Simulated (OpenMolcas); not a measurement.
# Fe²⁺ among point charges: CASSCF levels and susceptibility

How does a field of 6 point charges split the states of Fe²⁺, and what χT follows?

The numbers are computed with OpenMolcas 26.06 (state-averaged CASSCF, spin-orbit coupling by RASSI with atomic mean-field integrals), except any that are marked as measured or tabulated.

1 further run of the same task is left out (it didn't finish).

## 1. What is computed

| Property | Result |
| --- | --- |
| Species | Fe²⁺ (iron, Z = 26, 24 electrons) |
| Basis | ANO-RCC-VTZP [6s5p3d2f1g], 59 functions |
| Scalar Hamiltonian | DKH2, point nucleus |
| Inactive shells | 1s 2s 2p 3s 3p |
| Active space | 6 electrons in 5 orbitals (3d) |
| Some configurations of this space | 3d⁶ |
| Orbitals | optimised for each spin and parity, averaged over all roots |

The outer shells:

3d6
```
3d [↑↓][↑ ][↑ ][↑ ][↑ ]
```

The ion sits among 6 point charges of -1.3 e arranged as a trigonal antiprism (D3d), 1.97 Å from the ion, with a polar angle of 63.0° against the regular 54.74°. The active orbitals were held to one l.

Each step is its own input file, run in one work folder so that later steps find the files of earlier ones. Labels, J, g values, rates, χT and fits are worked out afterwards by a script from the matrices that RASSI stores. The input lists half of the charges; inversion (Group=XYZ) makes the rest.

## 2. Basis and integrals

Input file a.inp:

```
&GATEWAY
Coord
1

Fe 0.0 0.0 0.0
Basis=ANO-RCC-VTZP
Group=XYZ
NoMove
AngMom=0.0 0.0 0.0
AMFI
XField
3 Angstrom 0
0.000000 1.754438 0.896017 -1.300000
1.519388 -0.877219 0.896017 -1.300000
1.519388 0.877219 -0.896017 -1.300000
&SEWARD
```

Launch:

```bash
$ OMP_NUM_THREADS=1 MOLCAS_MEM=1689 MOLCAS_PROJECT=a pymolcas a.inp > a.log
```

Standard output:

```text
Basis set label: FE.ANO-RCC...6S5P3D2F1G.

      Electronic valence basis set:
      ------------------
      Associated Effective Charge  26.000000 au
      Associated Actual Charge     26.000000 au
      Nuclear Model: Point charge

      Shell  nPrim  nBasis  Cartesian Spherical Contaminant
         s      21       6        X
         p      15       5        X
         d      10       3                 X
         f       6       2                 X
         g       4       1                 X
                  Relativistic Douglas-Kroll-Hess integrals:
                    - DKH order of Hamiltonian: 2
                    - DKH order of Properties : 0
                  Atomic mean-field integrals
```

## 3. CASSCF: quintets of even parity, 5 roots

Input file a.inp:

```
&RASSCF
FileOrb=start.orb
Symmetry=1
Spin=5
nActEl=6 0 0
Inactive=3 6
Ras2=5 0
CIRoot=5 5 1
SDav=5
CIMx=300
Iter=120 100
PrWF=0.3
OrbListing=Nothing
MaxOrb=0
SupSym
1
15 4 5 6 7 8 12 13 14 15 16 17 18 19 20 21
0
>>> COPY $Project.JobIph JOB001
```

start.orb holds the contracted functions of the basis, ordered by shell, or the orbitals of the step before.

Standard output, shortened:

```text
[...]
      Number of active orbitals                  5
[...]
      Spin quantum number                      2.0
[...]
      Active orbitals                            5   0
[...]
      Number of CSFs                             5
      Number of root(s) required                 5
[...]
      Convergence after 10 iterations
[...]
      Natural orbitals and occupation numbers for root  1
      sym 1:   1.000000   1.000000   2.000000   1.000000   1.000000
      Natural orbitals and occupation numbers for root  2
      sym 1:   1.000000   2.000000   1.000000   1.000000   1.000000
      Natural orbitals and occupation numbers for root  3
      sym 1:   1.000000   1.000000   1.000000   2.000000   1.000000
::    RASSCF root number  1 Total energy:  -1274.74042338
::    RASSCF root number  2 Total energy:  -1274.73044474
::    RASSCF root number  3 Total energy:  -1274.73044473
::    RASSCF root number  4 Total energy:  -1274.70656711
::    RASSCF root number  5 Total energy:  -1274.70656711
```

## 4. Reference wave functions, triplets of even parity, 45 roots

Input file a.inp:

```
&RASSCF
FileOrb=start.orb
Symmetry=1
Spin=3
nActEl=6 0 0
Inactive=3 6
Ras2=5 0
CIRoot=45 45 1
SDav=45
CIMx=300
Iter=120 100
PrWF=0.3
OrbListing=Nothing
MaxOrb=0
SupSym
1
15 4 5 6 7 8 12 13 14 15 16 17 18 19 20 21
0
>>> COPY $Project.JobIph JOB002
```

Standard output, shortened:

```text
[...]
      Number of active orbitals                  5
[...]
      Spin quantum number                      1.0
[...]
      Active orbitals                            5   0
[...]
      Number of CSFs                            45
      Number of root(s) required                45
[...]
      Convergence after  8 iterations
[...]
      Natural orbitals and occupation numbers for root  1
      sym 1:   1.828493   0.623070   0.623071   1.462683   1.462682
      Natural orbitals and occupation numbers for root  2
      sym 1:   1.791821   0.500781   0.879114   1.532221   1.296063
      Natural orbitals and occupation numbers for root  3
      sym 1:   1.562489   0.872676   0.505444   1.281320   1.778070
::    RASSCF root number  1 Total energy:  -1274.63785394
::    RASSCF root number  2 Total energy:  -1274.63685748
::    RASSCF root number  3 Total energy:  -1274.63685747
[...]
::    RASSCF root number 27 Total energy:  -1274.58442721
::    RASSCF root number 28 Total energy:  -1274.58442721
::    RASSCF root number 29 Total energy:  -1274.58408686
::    RASSCF root number 30 Total energy:  -1274.58183801
```

## 5. Reference wave functions, singlets of even parity, 50 roots

Input file a.inp:

```
&RASSCF
FileOrb=start.orb
Symmetry=1
Spin=1
nActEl=6 0 0
Inactive=3 6
Ras2=5 0
CIRoot=50 50 1
SDav=50
CIMx=300
Iter=120 100
PrWF=0.3
OrbListing=Nothing
MaxOrb=0
SupSym
1
15 4 5 6 7 8 12 13 14 15 16 17 18 19 20 21
0
>>> COPY $Project.JobIph JOB003
```

Standard output, shortened:

```text
[...]
      Number of active orbitals                  5
[...]
      Spin quantum number                      0.0
[...]
      Active orbitals                            5   0
[...]
      Number of CSFs                            50
      Number of root(s) required                50
[...]
      Convergence after  8 iterations
[...]
      Natural orbitals and occupation numbers for root  1
      sym 1:   1.923159   0.257968   0.257968   1.780453   1.780453
      Natural orbitals and occupation numbers for root  2
      sym 1:   1.974073   0.653878   0.653878   1.359085   1.359085
      Natural orbitals and occupation numbers for root  3
      sym 1:   1.696262   0.818703   0.352625   1.888668   1.243742
::    RASSCF root number  1 Total energy:  -1274.59816037
::    RASSCF root number  2 Total energy:  -1274.59361667
::    RASSCF root number  3 Total energy:  -1274.58655775
[...]
::    RASSCF root number 27 Total energy:  -1274.51671837
::    RASSCF root number 28 Total energy:  -1274.51489438
::    RASSCF root number 29 Total energy:  -1274.51080488
::    RASSCF root number 30 Total energy:  -1274.50792482
```

## 6. State interaction with spin-orbit coupling

Input file a.inp:

```
&RASSI
NrOfJobIphs=3 5 45 50
1 2 3 4 5
1 2 3 4 5 6 7 8 9 10 11 12 13 14 15 16 17 18 19 20 21 22 23 24 25 26 27
28 29 30 31 32 33 34 35 36 37 38 39 40 41 42 43 44 45
1 2 3 4 5 6 7 8 9 10 11 12 13 14 15 16 17 18 19 20 21 22 23 24 25 26 27
28 29 30 31 32 33 34 35 36 37 38 39 40 41 42 43 44 45 46 47 48 49 50
IphNames
JOB001
JOB002
JOB003
EJob
SpinOrbit
DIPRint=1.0
SOCoupling=1000.0
Subsets=2
Property=9
'ANGMOM' 1 'ANGMOM' 2 'ANGMOM' 3 'MLTPL  1' 1 'MLTPL  1' 2 'MLTPL  1' 3
'AMFI' 1 'AMFI' 2 'AMFI' 3
SOProperty=3
'ANGMOM' 1 'ANGMOM' 2 'ANGMOM' 3
```

Standard output:

```text
SPIN-FREE ENERGIES:
  (Shifted by EMIN (a.u.) =      -1274.7404233832)

 SF State       Relative EMIN(au)   Rel lowest level(eV)    D:o, cm**(-1)      L_eff

     1             0.0000000000        0.0000000000              0.0000         2.0
     2             0.0099786469        0.2715328161           2190.0599         2.0
     3             0.0099786515        0.2715329408           2190.0609         2.0
     4             0.0338562701        0.9212760426           7430.5924         2.0
     5             0.0338562767        0.9212762214           7430.5938         2.0
     6             0.1025694457        2.7910568050          22511.3913         4.2
     7             0.1035659075        2.8181719098          22730.0894         4.6
     8             0.1035659093        2.8181719603          22730.0898         4.6
     9             0.1066970885        2.9033756876          23417.3042         4.7
    10             0.1066970892        2.9033757069          23417.3043         4.7
    11             0.1106712879        3.0115191624          24289.5401         4.8
    12             0.1144719402        3.1149401790          25123.6869         4.3
    13             0.1144719416        3.1149402181          25123.6872         4.3
    14             0.1192210664        3.2441704868          26165.9996         4.5
    15             0.1192210675        3.2441705163          26165.9998         4.5
    16             0.1204693675        3.2781384891          26439.9700         4.5
    17             0.1249911588        3.4011827007          27432.3885         3.2
    18             0.1249911608        3.4011827540          27432.3889         3.2
    19             0.1281491338        3.4871155759          28125.4839         3.8
    20             0.1282572634        3.4900579327          28149.2156         3.6
    21             0.1335893676        3.6351518805          29319.4772         3.7
    22             0.1335893698        3.6351519402          29319.4777         3.7
    23             0.1353619554        3.6833864509          29708.5153         2.9
    24             0.1393498471        3.7919025140          30583.7563         3.7
    25             0.1393498471        3.7919025140          30583.7563         3.7
    26             0.1393734301        3.7925442395          30588.9322         3.4
    27             0.1394512182        3.7946609614          30606.0047         3.0
    28             0.1408547487        3.8328529713          30914.0440         3.4
    29             0.1408547487        3.8328529713          30914.0440         3.4
    51             0.1422630153        3.8711738587          31223.1228         5.3
    52             0.1468067122        3.9948141487          32220.3490         5.8
    30             0.1501108575        4.0847245218          32945.5251         4.1
    31             0.1501108606        4.0847246081          32945.5258         4.1
    53             0.1538656370        4.1868972797          33769.6040         5.3
    54             0.1538656395        4.1868973478          33769.6045         5.3
    32             0.1559961699        4.2448720330          34237.2019         3.9
    33             0.1559961699        4.2448720330          34237.2019         3.9
    34             0.1563365231        4.2541335136          34311.9008         4.1
    55             0.1572174735        4.2781053949          34505.2470         5.5
    35             0.1585853732        4.3153278439          34805.4663         3.8
Eigenvalues of complex Hamiltonian:
   -----------------------------------
  (Shifted by EMIN (a.u.) =      -1274.7404233832)

 SO State       Relative EMIN(au)   Rel lowest level(eV)    D:o, cm**(-1)     J-value

     1            -0.0004577573        0.0000000000              0.0000         3.4
     2            -0.0003956447        0.0016901711             13.6321         3.2
     3            -0.0003956447        0.0016901695             13.6321         3.2
     4            -0.0002061129        0.0068475941             55.2296         2.6
     5            -0.0002061129        0.0068475941             55.2296         2.6
     6             0.0092761107        0.2648720409           2136.3371         2.2
     7             0.0092774814        0.2649093409           2136.6379         2.2
     8             0.0096588508        0.2752869316           2220.3388         2.6
     9             0.0096588508        0.2752869301           2220.3388         2.6
    10             0.0099574226        0.2834114823           2285.8678         2.7
    11             0.0099574268        0.2834115974           2285.8687         2.7
    12             0.0101116589        0.2876084672           2319.7187         2.7
    13             0.0103772901        0.2948366606           2378.0180         2.2
    14             0.0104623142        0.2971502845           2396.6787         1.9
    15             0.0104623144        0.2971502902           2396.6787         1.9
    16             0.0322903046        0.8911201619           7187.3688         1.7
    17             0.0322903046        0.8911201619           7187.3688         1.7
    18             0.0330597940        0.9120590348           7356.2522         2.2
    19             0.0330725049        0.9124049171           7359.0419         2.2
    20             0.0338263812        0.9329189359           7524.4987         2.4
    21             0.0338263878        0.9329191141           7524.5001         2.4
    22             0.0345714676        0.9531937695           7688.0262         2.2
    23             0.0345714676        0.9531937694           7688.0262         2.2
    24             0.0353020744        0.9730745937           7848.3759         1.6
    25             0.0353021244        0.9730759530           7848.3869         1.6
    26             0.1016777915        2.7792498670          22416.1619         4.2
    27             0.1018384406        2.7836213517          22451.4203         4.0
    28             0.1018384416        2.7836213800          22451.4205         4.0
    29             0.1029062840        2.8126788531          22685.7849         3.6
    30             0.1029062840        2.8126788528          22685.7849         3.6
    31             0.1037378468        2.8353068280          22868.2918         3.4
    32             0.1037378472        2.8353068408          22868.2919         3.4
    33             0.1037451153        2.8355046151          22869.8871         3.4
    34             0.1038767927        2.8390877389          22898.7869         3.0
    35             0.1062088093        2.9025451440          23410.6054         3.5
    36             0.1065894348        2.9129024911          23494.1430         3.1
    37             0.1065924845        2.9129854789          23494.8124         3.3
    38             0.1065924847        2.9129854828          23494.8124         3.3
    39             0.1067186513        2.9164186525          23522.5028         3.1
    40             0.1067186523        2.9164186777          23522.5030         3.1
    41             0.1106366437        3.0230326546          24382.4027         3.8
Weights of the five most important spin-orbit-free states for each spin-orbit state.

 SO State  Total energy (au)           Spin-free states, spin, and weights
 -------------------------------------------------------------------------------------------------------
    1        -0.000458       1 2.0  0.9697    2 2.0  0.0144    3 2.0  0.0144   19 1.0  0.0003    6 1.0  0.0002
    2        -0.000396       1 2.0  0.9738    3 2.0  0.0204    2 2.0  0.0045    4 2.0  0.0004   19 1.0  0.0002
    3        -0.000396       1 2.0  0.9738    2 2.0  0.0204    3 2.0  0.0045    5 2.0  0.0004   19 1.0  0.0002
    4        -0.000206       1 2.0  0.9871    3 2.0  0.0060    2 2.0  0.0060    4 2.0  0.0001    5 2.0  0.0001
    5        -0.000206       1 2.0  0.9871    2 2.0  0.0060    3 2.0  0.0060    5 2.0  0.0001    4 2.0  0.0001
    6         0.009276       2 2.0  0.4976    3 2.0  0.4976    4 2.0  0.0019    5 2.0  0.0019   13 1.0  0.0001
    7         0.009277       2 2.0  0.4976    3 2.0  0.4976    4 2.0  0.0019    5 2.0  0.0019   12 1.0  0.0001
    8         0.009659       3 2.0  0.4984    2 2.0  0.4856    1 2.0  0.0121    4 2.0  0.0027    5 2.0  0.0003
    9         0.009659       2 2.0  0.4984    3 2.0  0.4856    1 2.0  0.0121    5 2.0  0.0027    4 2.0  0.0003
   10         0.009957       2 2.0  0.9547    3 2.0  0.0322    1 2.0  0.0104    5 2.0  0.0010    4 2.0  0.0010
   11         0.009957       3 2.0  0.9547    2 2.0  0.0322    1 2.0  0.0104    4 2.0  0.0010    5 2.0  0.0010
   12         0.010112       3 2.0  0.4990    2 2.0  0.4990    5 2.0  0.0007    4 2.0  0.0007   38 1.0  0.0001
```

These steps: 26 s of run time, 1 thread of Arm Neoverse V1, shared host.

Spin-free states, with their symmetry labels:

| state | degeneracy | E (cm-1) | free-ion L (%) |
| --- | --- | --- | --- |
| 5A1 | 1 | 0 | D (100) |
| 5E | 2 | 2190 | D (100) |
| 5E | 2 | 7431 | D (100) |
| 3A2 | 1 | 22511 | H (62) |
| 3E | 2 | 22730 | H (78) |
| 3E | 2 | 23417 | H (82) |
| 3A1 | 1 | 24290 | H (86) |
| 3E | 2 | 25124 | H (63) |
| 3E | 2 | 26166 | H (68) |
| 3A2 | 1 | 26440 | H (73) |
| 3E | 2 | 27432 | P (54) |
| 3A2 | 1 | 28125 | H (39) |
| 3A1 | 1 | 28149 | G (64) |
| 3E | 2 | 29319 | F (42) |
| 3A2 | 1 | 29709 | F (39) |
| 3E | 2 | 30584 | G (38) |
| 3A1 | 1 | 30589 | F (58) |
| 3A2 | 1 | 30606 | F (80) |
| 3E | 2 | 30914 | G (34) |
| 1A1 | 1 | 31223 | I (64) |
| 1A2 | 1 | 32220 | I (87) |
| 3E | 2 | 32946 | G (71) |
| 1E | 2 | 33770 | I (63) |
| 3E | 2 | 34237 | G (72) |

With spin-orbit coupling:

| E (cm-1) | Degeneracy | Label | 2S+1 | g |
| --- | --- | --- | --- | --- |
| 0.0 | 1 | A1 | 5 |  |
| 13.6 | 2 | E | 5 | 0.00 0.00 3.99 |
| 55.2 | 2 | E | 5 | 0.00 0.00 7.98 |
| 2136 | 1 | A2 | 5 |  |
| 2137 | 1 | A1 | 5 |  |
| 2220 | 2 | E | 5 | 0.00 0.00 5.13 |
| 2286 | 2 | E | 5 | 0.00 0.00 1.35 |
| 2320 | 1 | A2 | 5 |  |
| 2378 | 1 | A1 | 5 |  |
| 2397 | 2 | E | 5 | 0.00 0.00 6.86 |
| 7187 | 2 | E | 5 | 0.00 0.00 10.83 |
| 7356 | 1 | A2 | 5 |  |
| 7359 | 1 | A1 | 5 |  |
| 7524 | 2 | E | 5 | 0.00 0.00 3.06 |
| 7688 | 2 | E | 5 | 0.00 0.00 0.85 |
| 7848 | 2 |  | 5 | 0.00 0.00 4.78 |
| 22416 | 1 | A1 | 3 |  |
| 22451 | 2 | E | 3 | 0.00 0.00 3.30 |
| 22686 | 2 | E | 3 | 0.00 0.00 6.35 |
| 22868 | 2 | E | 3 | 0.00 0.00 3.09 |
| 22870 | 1 | A2 | 3 |  |
| 22899 | 1 | A1 | 3 |  |
| 23411 | 1 | A2 | 3 |  |
| 23494 | 1 | A1 | 3 |  |

The table of states holds 24 of 67 computed; the rest, higher up, is left out. Principal g values are given for doublets only; a zero marks a field direction without first-order Zeeman splitting.

Powder χT (cm³ K/mol): 0.76 at 2 K, 1.83 at 5 K, 2.76 at 10 K, 3.26 at 20 K, 3.52 at 50 K, 3.57 at 100 K, 3.59 at 150 K, 3.60 at 200 K, 3.62 at 250 K, 3.64 at 300 K.

## 7. Summary of results

| quantity | value |
| --- | --- |
| method | CASSCF |
| spin-free ground state | 5A1, 1-fold in its orbital part |
| first state of the same spin within the active space | 5E at 2190 cm⁻¹ |
| lowest level | 1-fold A1 |
| next level | 13.6 cm⁻¹ |
| χT at 300 K | 3.64 cm³ K/mol |
| effective moment at 300 K | 5.39 μB |

What this shows: The spin-free ground state (5A1) comes to 100 % from free-ion D terms and keeps the highest spin of the shell. χT at 300 K is 3.64, against 3.01 cm³ K/mol for the spin alone, so orbital moment adds to it. An active space of the d shell alone favours high spin; real ions in strong fields can be low spin. The field of point charges can differ much from that of real complexes. With metal d orbitals alone active, the gaps between spin states are rough; where two lie within a few thousand cm-1, their order is open. Point charges carry no covalency, so the field is a model and not that of real ligands.
